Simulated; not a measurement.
**GaB2H (singlet): from a generated start to a stationary point**

Aim: relax a generated start of GaB2H (singlet) and see which bonds hold.

Method: RKS PBE0/def2-TZVP; program: unnamed code, Gaussian basis.

### Step 1. The starting structure

4 atoms, charge 0, spin multiplicity 1.

Atoms are counted from 1 here; the program's logs count them from 0.

Bond lengths: B1–B2 1.459 Å, B1–H4 1.167 Å, B2–Ga3 2.014 Å. Angles: B2–B1–H4 153.3°, B1–B2–Ga3 161.9°.

As a file:

```csv
atom,x (Å),y (Å),z (Å)
B1,-0.94696,-0.04377,-0.00073
B2,0.50824,0.06240,0.00080
Ga3,2.46358,-0.42111,-0.00254
H4,-2.02485,0.40248,0.00247
```

The start was built by rule and, where that kept it together, relaxed with GFN2-xTB. Sticks and bond lists go by distance. No spin-orbit coupling is included. 

### Step 2. Relaxation

The input, in.yaml:

```yaml
crystal:
  periodic: [false, false, false]
  atoms:
    - {symbol: B, position_ang: [-0.946964, -0.043773, -0.000730]}
    - {symbol: B, position_ang: [0.508239, 0.062403, 0.000801]}
    - {symbol: Ga, position_ang: [2.463578, -0.421114, -0.002537]}
    - {symbol: H, position_ang: [-2.024853, 0.402483, 0.002466]}
basis:
  gaussian: {orbitals: def2-TZVP}
hamiltonian: {xc: pbe0}
relax: {f_tol: 0.004, max_steps: 80}
```

Run with:

```console
dft run in.yaml --threads 1 --pin off --events-out ev --progress --plain --max-ram 2176MiB
```

Output, shortened:

```text
Functional definition: PBE0
  name "PBE0"
  cite "Adamo & Barone, J. Chem. Phys. 110, 6158 (1999) doi:10.1063/1.478522"
  cite "Perdew, Burke & Ernzerhof, Phys. Rev. Lett. 77, 3865 (1996) doi:10.1103/PhysRevLett.77.3865"
  parent pbe
[...]
795 factors; their error is unknown
[...]
mean field -53732.67374460 eV, -1974.6393387995 hartree, gradient 9.0e-8 eV, S^2 0.000000; 2 other end points of the search recorded, 0 dependent functions left out
[...]
reference -53732.67377059 eV, -1974.6393397546 hartree; 21, 21 occupied and 95, 95 virtual orbitals, 795 factors
relax step   1: F+E_penalty+E_count = -53732.67374460 eV  Δ(F+E_penalty+E_count) = +0.000e0 eV  max|allowed force component| = 2.676e0 eV/Å  Δτ_max = 0.0000 Å  (137 SCF iters, accepted)
[...]
relax step   3: F+E_penalty+E_count = -53732.96649466 eV  Δ(F+E_penalty+E_count) = -1.015e-1 eV  max|allowed force component| = 4.240e-1 eV/Å  Δτ_max = 0.1319 Å  (259 SCF iters, accepted)
[...]
relax step   5: F+E_penalty+E_count = -53732.98912563 eV  Δ(F+E_penalty+E_count) = -7.547e-3 eV  max|allowed force component| = 1.701e-1 eV/Å  Δτ_max = 0.0478 Å  (153 SCF iters, accepted)
[...]
relax step   7: F+E_penalty+E_count = -53732.99318556 eV  Δ(F+E_penalty+E_count) = -2.650e-3 eV  max|allowed force component| = 7.397e-2 eV/Å  Δτ_max = 0.0085 Å  (219 SCF iters, accepted)
[...]
relax step   8: F+E_penalty+E_count = -53732.99332633 eV  Δ(F+E_penalty+E_count) = -1.408e-4 eV  max|allowed force component| = 1.706e-2 eV/Å  Δτ_max = 0.0043 Å  (129 SCF iters, accepted)
[...]
relax step   9: F+E_penalty+E_count = -53732.99333025 eV  Δ(F+E_penalty+E_count) = -3.920e-6 eV  max|allowed force component| = 1.589e-3 eV/Å  Δτ_max = 0.0011 Å  (155 SCF iters, accepted)
795 factors; their error is unknown
[...]
mean field -53732.99333124 eV, -1974.6510833922 hartree, gradient 2.9e-10 eV, S^2 0.000000; 9 other end points of the search recorded, 0 dependent functions left out
[...]
reference -53732.99335769 eV, -1974.6510843641 hartree; 21, 21 occupied and 95, 95 virtual orbitals, 795 factors
Total energy: -53732.99335769 eV, -1974.6510843641 hartree
Atom 0 at    -1.020891     0.161686     0.000877 Å, force     0.000465    -0.000118     0.000029 eV/Å
Atom 1 at     0.519045    -0.082185    -0.000799 Å, force    -0.001581     0.000266     0.000090 eV/Å
Atom 2 at     2.688340    -0.425776    -0.002262 Å, force     0.000596    -0.000092    -0.000056 eV/Å
Atom 3 at    -2.186494     0.346273     0.002184 Å, force     0.000520    -0.000055    -0.000062 eV/Å
Dipole moment:    -0.171601     0.027117     0.000146 e Å
```

Run time: 3 min. Hardware: 1 thread of Arm Neoverse V2, shared host; peak memory 0.27 GiB.

Energy and force along the way:

```csv
step,energy from step 1 (eV),largest force component (eV/Å)
1,0.0000,2.6764
2,-0.1913,0.8396
3,-0.2928,0.4240
4,-0.3078,0.2032
5,-0.3154,0.1701
6,-0.3168,0.4142
7,-0.3194,0.0740
8,-0.3196,0.0171
9,-0.3196,0.0016
```

Bond lengths before and after, largest changes first:

```csv
bond,before (Å),after (Å),change (Å)
B2–Ga3,2.014,2.196,+0.182
B1–B2,1.459,1.559,+0.100
B1–H4,1.167,1.180,+0.014
```

Mulliken charges at the end point, from the report:

| atom | value (e) |
| --- | --- |
| B1 | -0.08 |
| B2 | -0.13 |
| Ga3 | 0.11 |
| H4 | 0.10 |

At the end: Bond lengths: B1–B2 1.559 Å, B1–H4 1.180 Å, B2–Ga3 2.196 Å. Angles: B2–B1–H4 180.0°, B1–B2–Ga3 180.0°.

### Step 3. Summary of results

```
                  quantity           value
                     steps               9
             energy gained        0.320 eV
shift from the start (rms)         0.193 Å
              total energy  -53732.9934 eV
             dipole moment          0.83 D
```

What this shows: The bonds of the start are those of the end. B2–Ga3 went from 2.014 to 2.196 Å. No vibrations were run, so this is a stationary point, not a proven minimum, and this spin need not be the ground state's.
